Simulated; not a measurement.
# InSb: from the listed structure to its properties, part 3 of 3

Aim: for InSb, relax cell and atoms and compute bands, density of states and charges.

DFT r2SCAN, scalar-relativistic, plane waves, PAW. The steps go on from the part before.

## (4) The same system, input altered

input.yaml reads:

```yaml
crystal:
  lattice:
    - [5.949266768, 0.0, 0.0]
    - [0.0, 5.9620335759, 0.0]
    - [0.0, 0.0, 3.1527280272]
  atoms:
    - { symbol: In, position: [0.0, 0.0, 0.0076115234] }
    - { symbol: In, position: [0.5, 0.5, 0.9923884766] }
    - { symbol: Sb, position: [0.0, 0.5, 0.2170398262] }
    - { symbol: Sb, position: [0.5, 0.0, 0.7829601738] }
basis:
  ecutwfc: 500
kpoints:
  mp_grid: { grid: [8, 8, 14] }
hamiltonian:
  xc: r2scan
scf:
  occupations: { method: fermi_dirac, width: 0.3 }
  n_extra_bands: 0
  max_iter: 75
output:
  forces: true
  eigenvalues: true
  stress: true
```

The run is started by

```sh
$ dft run input.yaml --threads 1 --pin off --max-ram 2560MiB --backend cpu --events-out ev --progress --plain --runs-dir out
```

What it wrote:

```text
Error: inconsistent input (scf.n_extra_bands, scf.occupations.method): n_bands = 28 leaves no empty band above the 28 bands per channel that the deck's 56 electrons occupy, and the occupations search for the Fermi level (a smearing at a finite width, or tetrahedra): a level found among occupied bands alone can fill a metal as an insulator; raise scf.n_extra_bands until at least 29 bands are solved (omitted, it auto-derives to 37) (see scf.n_extra_bands in the input reference)
```

Wall time 0.12 s (1 thread of AMD EPYC 9R45 (Zen 5), shared host); peak memory 0.094 GiB.

## (5) What went wrong

The run ended at the input check. The line that matters: «inconsistent input (scf.n_extra_bands, scf.occupations.method): n_bands = 28 leaves no empty band above the 28 bands per channel that the deck's 56 electrons occupy ...»

In the input, scf.occupations.method is fermi_dirac; scf.occupations.width is 0.3; scf.n_extra_bands is 0. Too few bands are solved: occupations with a smearing or a moment need empty bands above the filled ones.


## (6) Electronic structure at the relaxed geometry

input.yaml reads:

```yaml
crystal:
  lattice:
    - [5.949266768, 0.0, 0.0]
    - [0.0, 5.9620335759, 0.0]
    - [0.0, 0.0, 3.1527280272]
  atoms:
    - { symbol: In, position: [0.0, 0.0, 0.0076115234] }
    - { symbol: In, position: [0.5, 0.5, 0.9923884766] }
    - { symbol: Sb, position: [0.0, 0.5, 0.2170398262] }
    - { symbol: Sb, position: [0.5, 0.0, 0.7829601738] }
basis:
  ecutwfc: 500
kpoints:
  mp_grid: { grid: [8, 8, 14] }
  band_path:
    path:
      - [[0.0, 0.0, 0.0], [0.5, 0.0, 0.0], [0.5, 0.5, 0.0], [0.0, 0.5, 0.0], [0.0, 0.0, 0.0], [0.0, 0.0, 0.5], [0.5, 0.0, 0.5], [0.5, 0.5, 0.5], [0.0, 0.5, 0.5], [0.0, 0.0, 0.5]]
      - [[0.5, 0.0, 0.0], [0.5, 0.0, 0.5]]
      - [[0.0, 0.5, 0.0], [0.0, 0.5, 0.5]]
      - [[0.5, 0.5, 0.0], [0.5, 0.5, 0.5]]
    npoints: 14
hamiltonian:
  xc: r2scan
scf:
  occupations: { method: gaussian, width: 0.1 }
  n_extra_bands: 10
output:
  forces: true
  stress: true
  eigenvalues: true
  populations: true
  dos: { projected: true, de: 0.02, nscf_kmesh: { grid: [12, 12, 21] } }
  bader: true
  write_density: true
  write_potential: true
  elf: true
  volumetric_format: npy
```

The run is started by

```sh
$ dft run input.yaml --threads 1 --pin off --max-ram 2560MiB --backend cpu --events-out ev --progress --plain --runs-dir out
```

What it wrote:

```text
Warning: RAYON_NUM_THREADS=1 ignored (pool sized by the plan → 1); use --threads N
scf.n_extra_bands = 10 over 28 filled bands (N_el = 56.0): the run solves 38 bands
Engine: dft, x86_64-unknown-linux-gnu
Pseudopotentials: kind: paw
Pseudopotential: In, paw, valence charge 13, recommended cutoff 500 eV (meta_gga), In.paw
Pseudopotential: Sb, paw, valence charge 15, recommended cutoff 500 eV (meta_gga), Sb.paw
Functional definition: r2SCAN
  parameter k0 = 0.174
  parameter k1 = 0.065
  parameter a1 = 4.9479
  exchange = r2scan_x(k0 = k0, k1 = k1, a1 = a1)
  correlation = r2scan_c
Crystal: 4 atoms, lattice volume = 111.826 Å³
Basis set: ecut = 500 eV, 2839 PW (Γ), exchange–correlation on 180×180×96 points (64 copies of the dense FFT grid, shifted against one another)
Bands: 38, of which v1, the nominal top of the filled ones, is band 28 counted from 1 (27 counted from 0)
Symmetry: 8 space group operations
Space group: Pmmn (ITA 59), of the structure as read, at distance tolerance 4.8e-5 Å
k-points: 200 of 896
Non-local potential: In, projectors of the file, l = 0: 2, l = 1: 2, l = 2: 2, l = 3: 2
Non-local potential: Sb, projectors of the file, l = 0: 2, l = 1: 2, l = 2: 2, l = 3: 2
PAW form: soft (Blöchl's): semilocal exchange-correlation on the pseudo side does not see the compensation charge
PAW frozen core: In, regenerated for the run's functional (the file was generated under x = pbe(κ = 0.804, μ = 0.2195149727645171), c = pbe(β = 0.06672455060314922))
PAW frozen core: Sb, regenerated for the run's functional (the file was generated under x = pbe(κ = 0.804, μ = 0.2195149727645171), c = pbe(β = 0.06672455060314922))
PAW one-centre angular grid: In, 590 points (default); XC on 289 of its mesh's 2783 points in the sphere
PAW one-centre angular grid: Sb, 590 points (default); XC on 160 Gauss nodes
Initial density: superposition of atomic densities (neutral atoms: chi_scale 0, normalization atom), corrected by the library's trained network
Initial wavefunctions: pseudopotential atomic-orbital guess
Functional: x = r2scan, c = r2scan; τ floored in thin density (d = 2e-4 eV/Å³)
SCF iter   1: F=—  HF=-24221.969721 eV  |F-HF|=—  |Δ(HF+E_count)|=         —  Δρ=6.24e-3  dr2=2.22e-2  dr2_τ=4.72e-3  ethr=1.77e-3  ⟨swp⟩=8.7  Hψ=38467  notcnv=0  defer=221
preconditioner: auto → Kerker (q_TF=auto, 2.431 Å⁻¹)  [metal: Δε(μ)=0.010 eV  Ē_g=15.471 eV  σ=0.100 eV  W_gap=0.06  n_scr=30 (ndim 8)  ℏωp=21.1 eV  f_vac=0.000  D(μ)=1.55/eV (n_scr^D=8)]
SCF iter   2: F=—  HF=-24221.998011 eV  |F-HF|=—  |Δ(HF+E_count)|=   2.83e-2  Δρ=2.95e-3  dr2=5.49e-3  dr2_τ=1.69e-4  ethr=3.96e-5  ⟨swp⟩=2.0  Hψ=14181  notcnv=0  defer=573
SCF iter   3: F=—  HF=-24221.998950 eV  |F-HF|=—  |Δ(HF+E_count)|=   9.39e-4  Δρ=8.10e-4  dr2=6.67e-4  dr2_τ=1.43e-5  ethr=9.80e-6  ⟨swp⟩=2.5  Hψ=10585  notcnv=0  defer=573
SCF iter   4: F=—  HF=-24221.999164 eV  |F-HF|=—  |Δ(HF+E_count)|=   2.14e-4  Δρ=2.13e-4  dr2=4.31e-5  dr2_τ=8.75e-7  ethr=1.19e-6  ⟨swp⟩=2.5  Hψ=9953  notcnv=0  defer=573
SCF iter   5: F=—  HF=-24221.999174 eV  |F-HF|=—  |Δ(HF+E_count)|=   1.02e-5  Δρ=6.27e-5  dr2=5.92e-6  dr2_τ=4.61e-8  ethr=7.69e-8  ⟨swp⟩=2.1  Hψ=12038  notcnv=0  defer=573
SCF iter   6: F=—  HF=-24221.999177 eV  |F-HF|=—  |Δ(HF+E_count)|=   2.24e-6  Δρ=1.34e-5  dr2=2.59e-7  dr2_τ=4.42e-9  ethr=1.06e-8  ⟨swp⟩=2.0  Hψ=10144  notcnv=0  defer=573
SCF iter   7: F=-24221.999177 eV  HF=-24221.999177 eV  |F-HF|=2.31e-9  |Δ(HF+E_count)|=   1.02e-7  Δρ=4.33e-6  dr2=2.87e-8  dr2_τ=2.00e-10  ethr=1.79e-10  ⟨swp⟩=15.5  Hψ=57123  notcnv=0
SCF 1 converged in 7 iterations: F = -24221.999177 eV  dr2 = 2.87e-8
NSCF: frozen V_eff on 172 k-points
NSCF: frozen V_eff on 539 k-points
SCF converged after 7 iterations
Free energy (F): -24221.999177 eV
Harris-Foulkes:  -24221.999177 eV  (|F-HF|=2.31e-9)
Internal energy: -24221.991387 eV  (E = F + TS)
E sigma→0 (E₀):  -24221.995282 eV
Entropy (-TS):   -0.007789 eV (-1.947 meV/atom)
Fermi energy:    9.974288 eV
--- Per-component energies (eV) ---
  E_band       = -417.016646
  E_kinetic    = 895.568786
  E_local      = -5322.207758  (includes V_loc(G=0)·N_el)
  E_nonlocal   = 1460.071529
  E_hartree    = 2286.811733
  E_xc         = -656.888927
  E_vxc        = -419.296195  (∫ρ·V_xc dr)
  E_paw        = -17569.130641  (= ΣΔE_a)
  E_vpaw       = -1633.551578  (= ΣTr[D̂ρ^β])
  E_aug_tail   = 0.000014  (compensation charges beyond the density's cutoff)
  E_vtau       = 28.776616  (kinetic-family band-sum trace: ∫τ·v_τ [+ j·A + Jᵃ·Aᵃ] dr)
  E_ewald      = -5319.159290
  E_core_change = 2.943166  (= ΣΔE_core)
  E_smearing   = -0.007789  (= −TS)
  E_closure    = 0.000000  (closes the sum)
  Σ components = -24221.999177   (vs F -24221.999177, Δ=0.00e0)
--- Forces (eV/Å), atoms counted from 1 ---
  atom   1  In     0.00000000     0.00000000    -0.00306175
  atom   2  In     0.00000000     0.00000000     0.00306175
  atom   3  Sb     0.00000000     0.00000000    -0.00264948
  atom   4  Sb     0.00000000     0.00000000     0.00264948
  max |Σ_I F_I| component: 0.00e0 eV/Å
--- Stress (GPa, compression-positive) ---
       -0.025094       0.000000       0.000000
        0.000000       0.003625       0.000000
        0.000000       0.000000      -0.000694
  P = ⅓ Tr σ = -0.0074 GPa (-0.074 kbar)
--- Band table (eV; the first three rows and the last of 200) ---
  k-point 0: bands = ["-19.8517", "-19.8512", "-19.7308", "-19.7299", "-19.7298", "-19.7289", "-19.7254", "-19.7228", "-19.7135", "-19.7067", "-5.5237", "-5.4865", "-5.3808", "-5.2271", "-5.2180", "-5.1523", "-5.1070", "-5.1058", "-5.0988", "-5.0975", "-1.9515", "0.1022", "4.2311", "5.0583", "5.0650", "6.4320", "7.5889", "7.5980", "13.4857", "14.3912", "15.1660", "16.5316", "16.5739", "16.8985", "19.1295", "19.1564", "19.1568", "20.1230"]
  k-point 1: bands = ["-19.8442", "-19.8437", "-19.7331", "-19.7322", "-19.7322", "-19.7313", "-19.7251", "-19.7226", "-19.7132", "-19.7066", "-5.5008", "-5.4619", "-5.3762", "-5.2256", "-5.2168", "-5.1514", "-5.1179", "-5.1165", "-5.1088", "-5.1074", "-1.8700", "0.1719", "4.3097", "5.1420", "5.1493", "6.5031", "7.6665", "7.6743", "13.1421", "13.5544", "14.4520", "16.5721", "16.6050", "17.8033", "18.5477", "19.1120", "19.1314", "20.1690"]
  k-point 2: bands = ["-19.8230", "-19.8225", "-19.7397", "-19.7389", "-19.7388", "-19.7379", "-19.7243", "-19.7220", "-19.7123", "-19.7061", "-5.4366", "-5.3927", "-5.3634", "-5.2216", "-5.2136", "-5.1487", "-5.1480", "-5.1465", "-5.1368", "-5.1352", "-1.6262", "0.3800", "4.5476", "5.3891", "5.3981", "6.7154", "7.8924", "7.8959", "11.2739", "12.8113", "13.7610", "16.5768", "16.5868", "16.8644", "18.1491", "18.6654", "18.6915", "19.4062"]
  k-point 199: bands = ["-19.7780", "-19.7780", "-19.7770", "-19.7770", "-19.7181", "-19.7181", "-19.7055", "-19.7055", "-19.6979", "-19.6979", "-5.3299", "-5.3299", "-5.2876", "-5.2876", "-5.2302", "-5.2302", "-5.1733", "-5.1733", "-5.0051", "-5.0051", "1.8184", "1.8184", "5.5728", "5.5728", "5.7091", "5.7091", "7.2751", "7.2751", "12.6455", "12.6455", "13.6260", "13.6260", "14.4677", "14.4677", "14.6684", "14.6684", "17.3053", "17.3053"]
--- Löwdin populations: 4 sites ---
  site symbol       q [e]
     0     In     13.0770
     1     In     13.0770
     2     Sb     14.8733
     3     Sb     14.8733
  spilling = 0.001776 (of n_electrons = 56.000000)
--- Bader charges: 4 sites ---
  site symbol  charge [e]  shift [e]
     0     In      0.3352     0.0000
     1     In      0.3352     0.0000
     2     Sb     -0.3352     0.0000
     3     Sb     -0.3352     0.0000
  estimated error of the sums over rays = 2.6e-4 e
```

Wall time 90 s (1 thread of AMD EPYC 9R45 (Zen 5), shared host); peak memory 1.9 GiB.

Per atom:

| atom | Löwdin electrons | Bader charge (e) | Bader volume (Å³) |
| --- | --- | --- | --- |
| In1 | 13.08 | +0.34 | 24.3 |
| In2 | 13.08 | +0.34 | 24.3 |
| Sb3 | 14.87 | -0.34 | 31.6 |
| Sb4 | 14.87 | -0.34 | 31.6 |

bands.tsv at the labelled points (eV, zero at the Fermi level; the bands nearest the Fermi level):

```
point  band 25  band 26  band 27  band 28  band 29  band 30  band 31  band 32
    Γ    -4.91    -3.54    -2.38    -2.38     3.51     4.42     5.19     6.56
    X    -3.90    -3.90     0.03     0.03     3.19     3.19     4.82     4.82
    S    -0.70    -0.70     1.66     1.66     1.75     1.75     1.80     1.80
    Y    -3.90    -3.90     0.01     0.01     3.18     3.18     4.83     4.83
    Γ    -4.91    -3.54    -2.38    -2.38     3.51     4.42     5.19     6.56
    Z    -2.20    -2.16    -2.12    -0.84    -0.78    -0.71     0.52     0.80
    U    -2.53    -2.53    -1.46    -1.46    -1.10    -1.10     3.02     3.02
    R    -4.26    -4.26    -2.70    -2.70     2.67     2.67     3.65     3.65
    T    -2.50    -2.50    -1.41    -1.41    -1.06    -1.06     3.02     3.02
    Z    -2.20    -2.16    -2.12    -0.84    -0.78    -0.71     0.52     0.80
    X    -3.90    -3.90     0.03     0.03     3.19     3.19     4.82     4.82
    U    -2.53    -2.53    -1.46    -1.46    -1.10    -1.10     3.02     3.02
    Y    -3.90    -3.90     0.01     0.01     3.18     3.18     4.83     4.83
    T    -2.50    -2.50    -1.41    -1.41    -1.06    -1.06     3.02     3.02
    S    -0.70    -0.70     1.66     1.66     1.75     1.75     1.80     1.80
    R    -4.26    -4.26    -2.70    -2.70     2.67     2.67     3.65     3.65
```

States per cell in windows of 1 eV, from dos.tsv and pdos.tsv (zero at the Fermi level):

```
from  to  total  In 5s  In 5p  Sb 5s  Sb 5p
  -8  -7   0.35   0.16   0.03   0.03   0.13
  -7  -6   1.02   0.51   0.12   0.06   0.33
  -6  -5   1.00   0.45   0.17   0.09   0.29
  -5  -4   1.74   0.42   0.33   0.14   0.84
  -4  -3   1.69   0.26   0.41   0.11   0.89
  -3  -2   1.99   0.17   0.55   0.08   1.17
  -2  -1   2.53   0.16   0.69   0.07   1.58
  -1   0   1.70   0.21   0.43   0.08   0.94
   0   1   1.91   0.29   0.56   0.11   0.89
   1   2   1.46   0.19   0.48   0.09   0.64
   2   3   1.93   0.27   0.77   0.13   0.62
   3   4   2.22   0.16   0.93   0.12   0.64
   4   5   3.20   0.12   1.36   0.10   0.88
   5   6   2.46   0.10   1.16   0.05   0.56
```

A further 44 or so states lie below the table's range.

Density in a lattice plane of the grid's cell (edges 5.95 and 3.15 Å, at 0.000 of the third edge), which holds In and Sb.

Ten even steps from ' ' (0.08 e/Å³) to '@' (21.94 e/Å³):
```
--::..              ..--==--..              ..::
..                  ::**@@**::                  
                    ..==**==..                  
                      ......                    
                                                
                                                
                                                
....                                          ..
==--..                                      ..--
++==::                                      ::==
```
Columns run along the first of these edges and rows up along the second, over one cell in 24 and 10 even steps from the bottom left corner. Atoms in the plane (fractional): In at (0.00, 0.01), Sb at (0.50, 0.78).

ELF in the same plane.

Values, 6 rows by 12 columns:
```
0.11 0.23 0.23 0.56 0.42 0.09 0.00 0.09 0.42 0.56 0.23 0.23
0.25 0.25 0.33 0.54 0.43 0.16 0.02 0.16 0.43 0.54 0.33 0.25
0.36 0.33 0.23 0.29 0.51 0.39 0.35 0.39 0.51 0.29 0.23 0.33
0.26 0.24 0.22 0.13 0.27 0.47 0.52 0.47 0.27 0.13 0.22 0.24
0.08 0.22 0.23 0.26 0.38 0.44 0.43 0.44 0.38 0.26 0.23 0.22
0.00 0.08 0.25 0.44 0.49 0.32 0.21 0.32 0.49 0.44 0.25 0.08
```
Columns run along the first of these edges and rows up along the second, over one cell in 12 and 6 even steps from the bottom left corner. Atoms in the plane (fractional): In at (0.00, 0.01), Sb at (0.50, 0.78).

Both are smooth fields of the valence electrons: close to the nuclei they are not physical.

Outside the cores ELF peaks at 0.62 on the Sb–In line, 1.4 Å from Sb; 0.52 on the Sb–Sb line, 1.3 Å from Sb.

## (7) Summary of results

What follows sums up all 3 parts. Changes of volume or cell count from the first structure of part 1.

```
                                                                                                quantity                                                                      value
                                                                                            relaxed cell  a = 5.949 Å, b = 5.962 Å, c = 3.153 Å, α = 90.00°, β = 90.00°, γ = 90.00°
                                                                                    space group (0.01 Å)                                                              Pmmn (No. 59)
                                                                                                  volume                                                              27.96 Å³/atom
                                 formation energy (elements from runs with the same settings, not shown)                                                              -0.03 eV/atom
                                                                                                     gap                                                               none (metal)
                                                                               states at the Fermi level                                                       1.56 per eV per cell
                                                                                           Bader charges                                                       In +0.34, Sb -0.34 e
step 4, run with occupations.method fermi_dirac, occupations.width 0.3, n_extra_bands 0 (against step 3)                                                                    refused
```

**Reading.** Relaxation lowered the volume by 1.3 %. The shape changed too: the edges of the input's cell moved by +0.5, +0.4, -2.2 %. Bands cross the Fermi level: a metal at this level of theory. Of the projected weight within 0.25 eV of the Fermi level, the largest part is Sb 5p (48 %) and In 5p (30 %). Charge transfer between the atoms is small (Bader charges up to 0.3 e). Spin-orbit coupling is left out, which matters for the bands of Sb.
